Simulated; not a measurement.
# HfGeTe: one candidate structure, part 4 of 4

Aim: relax HfGeTe from this start, structure reported for this formula (P4/nmm, No. 129), and see where it ends.

DFT PBE, scalar-relativistic, plane waves, PAW. Earlier steps stand in the parts before.

### Step 5. Variant: basis.precision f64, mp_grid.shift [0.5, 0.5, 0.5], eigensolver.kind davidson

The input, input.yaml:

```yaml
crystal:
  lattice:
    - [3.889341362, 0.0, 0.0]
    - [0.0, 3.889341362, 0.0]
    - [0.0, 0.0, 8.6024047682]
  atoms:
    - { symbol: Hf, position: [0.0, 0.5, 0.2454274502] }
    - { symbol: Hf, position: [0.5, 0.0, 0.7545725498] }
    - { symbol: Ge, position: [0.0, 0.0, 0.0] }
    - { symbol: Ge, position: [0.5, 0.5, 0.0] }
    - { symbol: Te, position: [0.0, 0.5, 0.6220792335] }
    - { symbol: Te, position: [0.5, 0.0, 0.3779207665] }
basis:
  ecutwfc: 420
  precision: f64
kpoints:
  mp_grid: { grid: [10, 10, 4], shift: [0.5, 0.5, 0.5] }
hamiltonian:
  xc: pbe
scf:
  occupations: { method: gaussian, width: 0.01 }
  eigensolver: { kind: davidson }
output:
  forces: true
  eigenvalues: true
  stress: true
```

Started as:

```
dft run input.yaml --threads 1 --pin off --max-ram 2560MiB --backend cpu --events-out ev --progress --plain --runs-dir out
```

Log (excerpt; [...] marks lines left out):

```text
Warning: RAYON_NUM_THREADS=1 ignored (pool sized by the plan → 1); use --threads N
[...]
Pseudopotentials: kind: paw
Pseudopotential: Hf, paw, valence charge 26, recommended cutoff 420 eV (normal), Hf.paw
Pseudopotential: Ge, paw, valence charge 14, recommended cutoff 420 eV (normal), Ge.paw
Pseudopotential: Te, paw, valence charge 16, recommended cutoff 420 eV (normal), Te.paw
Functional definition: PBE
[...]
Crystal: 6 atoms, lattice volume = 130.128 Å³
[...]
  atom   3  Ge     0.00000000     0.00000000     0.00000000
  atom   4  Ge     0.00000000     0.00000000     0.00000000
  atom   5  Te     0.00000000     0.00000000    -0.01129634
  atom   6  Te     0.00000000     0.00000000     0.01129634
[...]
--- Stress (GPa, compression-positive) ---
        0.112942       0.000000       0.000000
        0.000000       0.112942       0.000000
        0.000000       0.000000      -0.222741
  P = ⅓ Tr σ = 0.0010 GPa (0.010 kbar)
--- Band table (eV; the first three rows and the last of 30) ---
[...]
```

Wall time 19 s (1 thread of Intel Xeon Platinum 8259CL at 2.50GHz (Skylake/Cascade Lake), shared host); peak memory 0.62 GiB.

| run | ending | energy change | pressure (GPa) | gap (eV) | force (eV/Å) | cycles | time |
| --- | --- | --- | --- | --- | --- | --- | --- |
| step 4 | converged | 0 | 0.0 | 0.00 | 0.01 | - | 2.1 min |
| variant | converged | +0.2 meV/atom | 0.0 | 0.00 | 0.02 | 7 | 19 s |

Changing the arithmetic precision, k-point mesh and solver hardly moves the energy: +0.2 meV/atom.

### Step 6. Second relaxation, mesh chosen anew

The input, input.yaml:

```yaml
crystal:
  lattice:
    - [3.889341362, 0.0, 0.0]
    - [0.0, 3.889341362, 0.0]
    - [0.0, 0.0, 8.6024047682]
  atoms:
    - { symbol: Hf, position: [0.0, 0.5, 0.2454274502] }
    - { symbol: Hf, position: [0.5, 0.0, 0.7545725498] }
    - { symbol: Ge, position: [0.0, 0.0, 0.0] }
    - { symbol: Ge, position: [0.5, 0.5, 0.0] }
    - { symbol: Te, position: [0.0, 0.5, 0.6220792335] }
    - { symbol: Te, position: [0.5, 0.0, 0.3779207665] }
basis:
  ecutwfc: 420
kpoints:
  mp_grid: { grid: [10, 10, 6] }
hamiltonian:
  xc: pbe
scf:
  occupations: { method: gaussian, width: 0.1 }
output:
  forces: true
  stress: true
  eigenvalues: true
relax:
  adjacent_minimum: "off"
  f_tol: 0.01
  max_steps: 80
  cell: { stress_tol: 0.05 }
```

Started as:

```
dft run input.yaml --threads 1 --pin off --max-ram 2560MiB --backend cpu --events-out ev --progress --plain --runs-dir out
```

Log:

```text
Warning: RAYON_NUM_THREADS=1 ignored (pool sized by the plan → 1); use --threads N
Engine: dft, x86_64-unknown-linux-gnu
Pseudopotentials: kind: paw
Pseudopotential: Hf, paw, valence charge 26, recommended cutoff 420 eV (normal), Hf.paw
Pseudopotential: Ge, paw, valence charge 14, recommended cutoff 420 eV (normal), Ge.paw
Pseudopotential: Te, paw, valence charge 16, recommended cutoff 420 eV (normal), Te.paw
Functional definition: PBE
  parameter kappa = 0.804
  parameter beta = 0.06672455060314922
  exchange = pbe_x(kappa = kappa, mu = beta*pi^2/3)
  correlation = pbe_c(beta = beta)
Crystal: 6 atoms, lattice volume = 130.128 Å³
Basis set: ecut = 420 eV, 2589 PW (Γ), exchange–correlation on 54×54×120 points (8 copies of the dense FFT grid, shifted against one another)
Bands: 68, of which v1, the nominal top of the filled ones, is band 56 counted from 1 (55 counted from 0)
Symmetry: 16 space group operations
Space group: P4/nmm (ITA 129), of the structure as read, at distance tolerance 5.1e-5 Å
k-points: 84 of 600
Non-local potential: Hf, projectors of the file, l = 0: 3, l = 1: 2, l = 2: 2, l = 3: 3
Non-local potential: Ge, projectors of the file, l = 0: 2, l = 1: 2, l = 2: 3, l = 3: 1
Non-local potential: Te, projectors of the file, l = 0: 2, l = 1: 2, l = 2: 2, l = 3: 2
PAW form: soft (Blöchl's): semilocal exchange-correlation on the pseudo side does not see the compensation charge
PAW one-centre angular grid: Hf, 590 points (default); XC on 64 Gauss nodes
PAW one-centre angular grid: Ge, 590 points (default); XC on 64 Gauss nodes
PAW one-centre angular grid: Te, 590 points (default); XC on 64 Gauss nodes
Initial density: superposition of atomic densities (neutral atoms: chi_scale 0, normalization atom), corrected by the library's trained network
Initial wavefunctions: pseudopotential atomic-orbital guess
Functional: x = pbe(κ = 0.804, μ = 0.2195149727645171), c = pbe(β = 0.06672455060314922)
SCF iter   1: F=—  HF=-53996.548415 eV  |F-HF|=—  |Δ(HF+E_count)|=         —  Δρ=2.76e-3  dr2=1.09e-2  ethr=1.77e-3  ⟨swp⟩=5.8  Hψ=19464  notcnv=0  defer=2
preconditioner: auto → Kerker (q_TF=auto, 2.661 Å⁻¹)  [metal: Δε(μ)=0.008 eV  Ē_g=15.920 eV  σ=0.100 eV  W_gap=0.04  n_scr=38 (ndim 8)  ℏωp=28.4 eV  f_vac=0.000  D(μ)=1.44/eV (n_scr^D=2)]
SCF iter   2: F=—  HF=-53996.550241 eV  |F-HF|=—  |Δ(HF+E_count)|=   1.83e-3  Δρ=1.74e-3  dr2=5.38e-3  ethr=9.75e-6  ⟨swp⟩=2.0  Hψ=9895  notcnv=0  defer=3
SCF iter   3: F=—  HF=-53996.551584 eV  |F-HF|=—  |Δ(HF+E_count)|=   1.34e-3  Δρ=3.29e-4  dr2=4.37e-4  ethr=4.80e-6  ⟨swp⟩=2.0  Hψ=6621  notcnv=0  defer=3
SCF iter   4: F=—  HF=-53996.551514 eV  |F-HF|=—  |Δ(HF+E_count)|=   6.97e-5  Δρ=1.84e-4  dr2=1.46e-4  ethr=3.90e-7  ⟨swp⟩=2.1  Hψ=8578  notcnv=0  defer=3
SCF iter   5: F=—  HF=-53996.551510 eV  |F-HF|=—  |Δ(HF+E_count)|=   4.30e-6  Δρ=6.26e-5  dr2=2.03e-5  ethr=1.30e-7  ⟨swp⟩=2.0  Hψ=7641  notcnv=0  defer=3
SCF iter   6: F=—  HF=-53996.551530 eV  |F-HF|=—  |Δ(HF+E_count)|=   2.03e-5  Δρ=5.20e-5  dr2=1.01e-5  ethr=1.81e-8  ⟨swp⟩=2.1  Hψ=9716  notcnv=0  defer=3
SCF iter   7: F=—  HF=-53996.551530 eV  |F-HF|=—  |Δ(HF+E_count)|=   7.52e-7  Δρ=2.58e-5  dr2=2.02e-6  ethr=9.05e-9  ⟨swp⟩=2.0  Hψ=7643  notcnv=0  defer=3
SCF iter   8: F=—  HF=-53996.551529 eV  |F-HF|=—  |Δ(HF+E_count)|=   6.20e-7  Δρ=8.66e-6  dr2=1.29e-7  ethr=1.81e-9  ⟨swp⟩=2.0  Hψ=10021  notcnv=0  defer=3
SCF iter   9: F=-53996.551529 eV  HF=-53996.551529 eV  |F-HF|=5.46e-9  |Δ(HF+E_count)|=   1.03e-8  Δρ=3.81e-6  dr2=2.49e-8  ethr=8.93e-11  ⟨swp⟩=8.2  Hψ=23341  notcnv=0
SCF 1 converged in 9 iterations: F = -53996.551529 eV  dr2 = 2.49e-8
relax step   1: F+E_penalty+E_count = -53996.55152894 eV  Δ(F+E_penalty+E_count) = +0.000e0 eV  max|allowed force component| = 8.558e-3 eV/Å  Δτ_max = 0.0000 Å  P = -0.011 GPa  Ω = 130.128 Å³  (9 SCF iters, dr2 threshold 1.00e-7 eV, accepted)
Crystal: 6 atoms, lattice volume = 130.080 Å³
Initial density: handed on by an earlier stage of this run
Initial wavefunctions: those handed on with the density
iter 1 solved again at ethr=3.41e-7 eV; its pass at ethr=3.10e-3 eV (dr2=3.82e-4 eV) is discarded
SCF iter   1: F=—  HF=-53996.551623 eV  |F-HF|=—  |Δ(HF+E_count)|=         —  Δρ=2.99e-4  dr2=4.08e-4  ethr=3.41e-7  ⟨swp⟩=2.2  Hψ=23197  notcnv=0
preconditioner: auto → Kerker (q_TF=auto, 2.661 Å⁻¹)  [metal: Δε(μ)=0.029 eV  Ē_g=15.936 eV  σ=0.100 eV  W_gap=0.16  n_scr=38 (ndim 8)  ℏωp=28.4 eV  f_vac=0.000  D(μ)=1.44/eV (n_scr^D=2)]
SCF iter   2: F=—  HF=-53996.551594 eV  |F-HF|=—  |Δ(HF+E_count)|=   2.89e-5  Δρ=1.75e-4  dr2=1.94e-4  ethr=3.41e-7  ⟨swp⟩=1.0  Hψ=5714  notcnv=0
SCF iter   3: F=—  HF=-53996.551562 eV  |F-HF|=—  |Δ(HF+E_count)|=   3.21e-5  Δρ=4.97e-5  dr2=2.04e-5  ethr=1.73e-7  ⟨swp⟩=2.0  Hψ=6439  notcnv=0
SCF iter   4: F=—  HF=-53996.551589 eV  |F-HF|=—  |Δ(HF+E_count)|=   2.70e-5  Δρ=3.34e-5  dr2=4.68e-6  ethr=1.82e-8  ⟨swp⟩=2.0  Hψ=8886  notcnv=0
SCF iter   5: F=—  HF=-53996.551588 eV  |F-HF|=—  |Δ(HF+E_count)|=   1.42e-6  Δρ=1.91e-5  dr2=8.52e-7  ethr=4.18e-9  ⟨swp⟩=2.0  Hψ=8881  notcnv=0
SCF iter   6: F=—  HF=-53996.551588 eV  |F-HF|=—  |Δ(HF+E_count)|=   1.10e-8  Δρ=8.17e-6  dr2=1.81e-7  ethr=7.61e-10  ⟨swp⟩=2.0  Hψ=8320  notcnv=0
SCF iter   7: F=—  HF=-53996.551588 eV  |F-HF|=—  |Δ(HF+E_count)|=   5.15e-8  Δρ=4.16e-6  dr2=3.62e-8  ethr=1.61e-10  ⟨swp⟩=2.1  Hψ=9777  notcnv=0
SCF iter   8: F=-53996.551588 eV  HF=-53996.551588 eV  |F-HF|=7.28e-12  |Δ(HF+E_count)|=   1.83e-9  Δρ=1.35e-6  dr2=2.48e-9  ethr=2.23e-11  ⟨swp⟩=4.5  Hψ=20243  notcnv=0
SCF 2 converged in 8 iterations: F = -53996.551588 eV  dr2 = 2.48e-9
relax step   2: F+E_penalty+E_count = -53996.55158770 eV  Δ(F+E_penalty+E_count) = -5.876e-5 eV  max|allowed force component| = 2.562e-2 eV/Å  Δτ_max = 0.0025 Å  P = +0.019 GPa  Ω = 130.080 Å³  energy of the carried Pulay correction = +1.063e-5 eV  (8 SCF iters, dr2 threshold 2.50e-8 eV, accepted)
Crystal: 6 atoms, lattice volume = 130.126 Å³
iter 1 solved again at ethr=5.12e-8 eV; its pass at ethr=3.10e-3 eV (dr2=5.73e-5 eV) is discarded
SCF iter   1: F=—  HF=-53996.551629 eV  |F-HF|=—  |Δ(HF+E_count)|=         —  Δρ=1.53e-4  dr2=5.76e-5  ethr=5.12e-8  ⟨swp⟩=2.3  Hψ=23315  notcnv=0
preconditioner: auto → Kerker (q_TF=auto, 2.661 Å⁻¹)  [metal: Δε(μ)=0.032 eV  Ē_g=15.936 eV  σ=0.100 eV  W_gap=0.18  n_scr=38 (ndim 8)  ℏωp=28.4 eV  f_vac=0.000  D(μ)=1.46/eV (n_scr^D=2)]
SCF iter   2: F=—  HF=-53996.551662 eV  |F-HF|=—  |Δ(HF+E_count)|=   3.25e-5  Δρ=8.52e-5  dr2=2.22e-5  ethr=5.12e-8  ⟨swp⟩=1.0  Hψ=5712  notcnv=0
SCF iter   3: F=—  HF=-53996.551652 eV  |F-HF|=—  |Δ(HF+E_count)|=   1.03e-5  Δρ=2.19e-5  dr2=2.67e-6  ethr=1.98e-8  ⟨swp⟩=2.1  Hψ=9890  notcnv=0
SCF iter   4: F=—  HF=-53996.551651 eV  |F-HF|=—  |Δ(HF+E_count)|=   3.83e-7  Δρ=1.12e-5  dr2=5.93e-7  ethr=2.38e-9  ⟨swp⟩=2.0  Hψ=8903  notcnv=0
SCF iter   5: F=—  HF=-53996.551651 eV  |F-HF|=—  |Δ(HF+E_count)|=   1.29e-7  Δρ=6.33e-6  dr2=1.55e-7  ethr=5.29e-10  ⟨swp⟩=2.0  Hψ=7894  notcnv=0
SCF iter   6: F=-53996.551651 eV  HF=-53996.551651 eV  |F-HF|=3.27e-8  |Δ(HF+E_count)|=   2.13e-8  Δρ=2.75e-6  dr2=3.27e-8  ethr=3.66e-11  ⟨swp⟩=5.0  Hψ=20831  notcnv=0
SCF 3 converged in 6 iterations: F = -53996.551651 eV  dr2 = 3.27e-8
relax step   3: F+E_penalty+E_count = -53996.55165104 eV  Δ(F+E_penalty+E_count) = -6.334e-5 eV  max|allowed force component| = 2.811e-3 eV/Å  Δτ_max = 0.0027 Å  P = -0.031 GPa  Ω = 130.126 Å³  energy of the carried Pulay correction = +8.293e-8 eV  (6 SCF iters, dr2 threshold 4.10e-8 eV, accepted)
Initial wavefunctions: pseudopotential atomic-orbital guess (no wavefunctions were taken with the density)
iter 1 solved again at ethr=4.50e-8 eV; its pass at ethr=3.10e-3 eV (dr2=5.04e-5 eV) is discarded
SCF iter   1: F=—  HF=-53996.551413 eV  |F-HF|=—  |Δ(HF+E_count)|=         —  Δρ=1.68e-4  dr2=7.90e-7  ethr=4.50e-8  ⟨swp⟩=4.0  Hψ=35624  notcnv=0
preconditioner: auto → Kerker (q_TF=auto, 2.661 Å⁻¹)  [metal: Δε(μ)=0.031 eV  Ē_g=15.936 eV  σ=0.100 eV  W_gap=0.17  n_scr=38 (ndim 8)  ℏωp=28.4 eV  f_vac=0.000  D(μ)=1.46/eV (n_scr^D=2)]
SCF iter   2: F=—  HF=-53996.551600 eV  |F-HF|=—  |Δ(HF+E_count)|=   1.87e-4  Δρ=8.55e-5  dr2=2.15e-7  ethr=7.05e-10  ⟨swp⟩=2.0  Hψ=7417  notcnv=0
SCF iter   3: F=—  HF=-53996.551653 eV  |F-HF|=—  |Δ(HF+E_count)|=   5.30e-5  Δρ=2.09e-6  dr2=9.68e-9  ethr=1.92e-10  ⟨swp⟩=2.1  Hψ=8556  notcnv=0
SCF iter   4: F=—  HF=-53996.551653 eV  |F-HF|=—  |Δ(HF+E_count)|=   5.96e-9  Δρ=8.91e-7  dr2=5.64e-9  ethr=8.64e-12  ⟨swp⟩=2.0  Hψ=10050  notcnv=0
SCF iter   5: F=—  HF=-53996.551653 eV  |F-HF|=—  |Δ(HF+E_count)|=   1.13e-9  Δρ=5.16e-7  dr2=1.10e-9  ethr=5.03e-12  ⟨swp⟩=2.0  Hψ=8855  notcnv=0
SCF iter   6: F=-53996.551653 eV  HF=-53996.551653 eV  |F-HF|=2.18e-11  |Δ(HF+E_count)|=  2.76e-10  Δρ=1.83e-7  dr2=5.35e-11  ethr=1.00e-12  ⟨swp⟩=4.0  Hψ=26377  notcnv=0
SCF 4 converged in 6 iterations: F = -53996.551653 eV  dr2 = 5.35e-11
relax step   4: F+E_penalty+E_count = -53996.55165285 eV  Δ(F+E_penalty+E_count) = -1.815e-6 eV  max|allowed force component| = 2.772e-3 eV/Å  Δτ_max = 0.0000 Å  P = -0.031 GPa  Ω = 130.126 Å³  stress off target by 3.30e-2 GPa  SCF on the basis re-selected at this cell (its energy is not comparable with the rows above)  (6 SCF iters)
basis re-selected at this cell: Δ(F+E_penalty+E_count) = -1.815e-6 eV, ΔP = -0.000 GPa vs the last step (what re-selecting the basis moved, of the pressure what is left beyond the Pulay correction that the steps carried, after the strain that the cell walked since its last selection, with what the two solves' SCF thresholds leave and, on support functions, any second-order correction that the steps lacked; it is no measure of the basis error at this ecutwfc). This SCF's stress stands 3.30e-2 GPa from its target on what of the cell is left free (relax.cell.stress_tol is 5.00e-2 GPa) and its largest allowed force component is 2.77e-3 eV/Å (relax.f_tol is 1.00e-2 eV/Å): within both
SCF converged after 6 iterations
Free energy (F): -53996.551653 eV
Harris-Foulkes:  -53996.551653 eV  (|F-HF|=2.18e-11)
Internal energy: -53996.544374 eV  (E = F + TS)
E sigma→0 (E₀):  -53996.548013 eV
Entropy (-TS):   -0.007279 eV (-1.213 meV/atom)
Fermi energy:    15.567088 eV
--- Per-component energies (eV) ---
  E_band       = -625.828373
  E_kinetic    = 1430.369187
  E_local      = -17564.958072  (includes V_loc(G=0)·N_el)
  E_nonlocal   = -2273.670647
  E_hartree    = 8593.392224
  E_xc         = -1000.987981
  E_vxc        = -872.162649  (∫ρ·V_xc dr)
  E_paw        = -27216.625824  (= ΣΔE_a)
  E_vpaw       = 1467.809308  (= ΣTr[D̂ρ^β])
  E_aug_tail   = 0.000259  (compensation charges beyond the density's cutoff)
  E_ewald      = -15964.063519
  E_smearing   = -0.007279  (= −TS)
  E_closure    = 0.000000  (closes the sum)
  Σ components = -53996.551653   (vs F -53996.551653, Δ=0.00e0)
--- Forces (eV/Å), atoms counted from 1 ---
  atom   1  Hf     0.00000000     0.00000000     0.00080884
  atom   2  Hf     0.00000000     0.00000000    -0.00080884
  atom   3  Ge     0.00000000     0.00000000     0.00000000
  atom   4  Ge     0.00000000     0.00000000    -0.00000000
  atom   5  Te     0.00000000     0.00000000    -0.00277200
  atom   6  Te     0.00000000     0.00000000     0.00277200
  max |Σ_I F_I| component: 0.00e0 eV/Å
--- Stress (GPa, compression-positive) ---
       -0.032968       0.000000       0.000000
        0.000000      -0.032968       0.000000
        0.000000       0.000000      -0.028373
  P = ⅓ Tr σ = -0.0314 GPa (-0.314 kbar)
--- Band table (eV; the first three rows and the last of 84) ---
  k-point 0: bands = ["-47.2721", "-47.2721", "-21.7860", "-21.7742", "-21.7733", "-21.7687", "-21.7687", "-21.7665", "-21.7625", "-21.7540", "-21.7540", "-21.7523", "-15.9311", "-15.9311", "-15.9304", "-15.9304", "-15.8936", "-15.8819", "-8.9995", "-8.9257", "-8.8094", "-8.8094", "-8.8092", "-8.7891", "-8.7475", "-8.7475", "-8.7160", "-8.7022", "1.8947", "2.7216", "2.7216", "2.7217", "2.7217", "2.7337", "2.7441", "2.7464", "2.7532", "2.7535", "2.7562", "2.7566", "2.7566", "2.7585", "2.7585", "3.8448", "4.1783", "10.5674", "10.8210", "10.9884", "12.2906", "12.2906", "12.9837", "12.9837", "13.4876", "14.4144", "14.4144", "15.1355", "15.4419", "15.5624", "16.8516", "16.9694", "17.1090", "17.1090", "18.4421", "19.5784", "19.9307", "20.0265", "20.0265", "20.5387"]
  k-point 1: bands = ["-47.2721", "-47.2721", "-21.7859", "-21.7742", "-21.7733", "-21.7687", "-21.7687", "-21.7665", "-21.7625", "-21.7540", "-21.7540", "-21.7523", "-15.9312", "-15.9312", "-15.9303", "-15.9303", "-15.8928", "-15.8826", "-8.9995", "-8.9257", "-8.8094", "-8.8094", "-8.8092", "-8.7891", "-8.7475", "-8.7475", "-8.7160", "-8.7022", "1.9218", "2.7216", "2.7216", "2.7217", "2.7217", "2.7331", "2.7442", "2.7464", "2.7533", "2.7535", "2.7564", "2.7567", "2.7567", "2.7584", "2.7584", "3.6064", "4.4185", "10.0615", "10.9921", "11.4553", "12.3043", "12.3043", "12.9516", "12.9516", "13.4491", "14.4383", "14.4383", "14.8809", "15.5349", "15.5352", "16.8591", "16.9613", "17.1438", "17.1438", "18.5168", "19.4423", "19.8983", "19.9084", "19.9084", "19.9991"]
  k-point 2: bands = ["-47.2721", "-47.2721", "-21.7859", "-21.7742", "-21.7733", "-21.7687", "-21.7687", "-21.7665", "-21.7625", "-21.7540", "-21.7540", "-21.7523", "-15.9312", "-15.9312", "-15.9302", "-15.9302", "-15.8907", "-15.8847", "-8.9995", "-8.9257", "-8.8094", "-8.8094", "-8.8092", "-8.7891", "-8.7475", "-8.7475", "-8.7160", "-8.7022", "1.9829", "2.7215", "2.7215", "2.7218", "2.7218", "2.7310", "2.7444", "2.7462", "2.7533", "2.7535", "2.7569", "2.7569", "2.7569", "2.7582", "2.7582", "3.3356", "4.6893", "9.6391", "10.9996", "12.2876", "12.3353", "12.3353", "12.8858", "12.8858", "13.3780", "14.0999", "14.4840", "14.4840", "15.7290", "15.7447", "16.8798", "16.9395", "17.2194", "17.2194", "18.2131", "19.2984", "19.5100", "19.6832", "19.6832", "20.0127"]
  k-point 83: bands = ["-47.2700", "-47.2700", "-21.7840", "-21.7840", "-21.7725", "-21.7725", "-21.7608", "-21.7608", "-21.7540", "-21.7540", "-21.7530", "-21.7530", "-15.9796", "-15.9796", "-15.9788", "-15.9788", "-15.8735", "-15.8735", "-8.9057", "-8.9057", "-8.8462", "-8.8462", "-8.8171", "-8.8171", "-8.7421", "-8.7421", "-8.7095", "-8.7095", "2.7227", "2.7227", "2.7228", "2.7228", "2.7270", "2.7270", "2.7515", "2.7515", "2.7543", "2.7543", "2.7547", "2.7547", "2.7566", "2.7566", "4.0966", "4.0966", "7.4760", "7.4760", "9.6424", "9.6424", "9.9336", "9.9336", "12.0501", "12.0501", "12.5865", "12.5865", "13.4254", "13.4254", "16.4374", "16.4374", "17.8702", "17.8702", "18.2913", "18.2913", "19.1114", "19.1114", "20.1576", "20.1576", "20.2853", "20.2853"]
--- Relaxed structure (3 steps of the walk, 3 accepted, 1 SCFs on fresh bases) ---
  F+E_penalty+E_count = -53996.55165285 eV   max|allowed force component| = 2.772e-3 eV/Å   (the final SCF, on the basis selected at the relaxed cell)
  cell:  # Å, volume = 130.1255 Å³
    - [3.892874425837126, -1.847718873298181e-35, 0.0]
    - [-1.847718873298181e-35, 3.892874425837126, 0.0]
    - [0.0, 0.0, 8.58660949588936]
  atoms:
    - { symbol: Hf, position: [9.026746350314048e-37, 0.5, 0.2457383435112762] }
    - { symbol: Hf, position: [0.5, 4.029797477818748e-38, 0.7542616564887237] }
    - { symbol: Ge, position: [1.2895351929020073e-36, -5.641716468946282e-38, -4.029889308059616e-34] }
    - { symbol: Ge, position: [0.5, 0.5, -4.4776547867329075e-35] }
    - { symbol: Te, position: [-2.3856401068687145e-36, 0.5, 0.6219916806018443] }
    - { symbol: Te, position: [0.5, 4.029797477818748e-38, 0.37800831939815566] }
```

Run time: 2.3 min. Hardware: 1 thread of Intel Xeon Platinum 8259CL at 2.50GHz (Skylake/Cascade Lake), shared host; peak memory 0.9 GiB.

Relaxation path:

```
step  E - E(step 1) (eV/cell)  largest force component (eV/Å)  pressure (GPa)  volume (Å³)
   1                   0.0000                          0.0086           -0.01       130.13
   2                  -0.0001                          0.0256            0.02       130.08
   3                  -0.0001                          0.0028           -0.03       130.13
   4                  -0.0001                          0.0028           -0.03       130.13
```

Step 1 is the start. Step 4 repeats the geometry before it on a plane-wave basis chosen anew for that cell, so its energy need not be comparable with the rows above.

|  | before | after | change |
| --- | --- | --- | --- |
| a (Å) | 3.889 | 3.893 | +0.1 % |
| b (Å) | 3.889 | 3.893 | +0.1 % |
| c (Å) | 8.602 | 8.587 | -0.2 % |
| volume (Å³/atom) | 21.69 | 21.69 | 0.0 % |
| shortest distance (Å) | 2.750 | 2.753 | +0.1 % |
| space group (0.01 Å) | P4/nmm | P4/nmm | same |

The run keeps the 16 symmetry operations of the start, so it could not have lowered the symmetry.

### Step 7. Results

The summary covers parts 1 to 4. Changes of volume or cell count from the first structure of part 1.

Formation energies count from the elements, computed with the same settings in runs not shown here.

| quantity | value |
| --- | --- |
| cell | a = 3.893 Å, b = 3.893 Å, c = 8.587 Å, α = 90.00°, β = 90.00°, γ = 90.00° |
| space group | P4/nmm (No. 129) |
| volume | 21.69 Å³/atom |
| gap on the mesh | none (metal) |
| formation energy from the elements | -0.658 eV/atom |

**Reading.** The space group stayed P4/nmm, and from the first guess the volume went from 21.22 to 21.69 Å³/atom. With -0.66 eV/atom it lies under the elements, which doesn't yet make it stable against other compounds of them. Spin-orbit coupling is left out, which matters for the bands of Hf, Te.
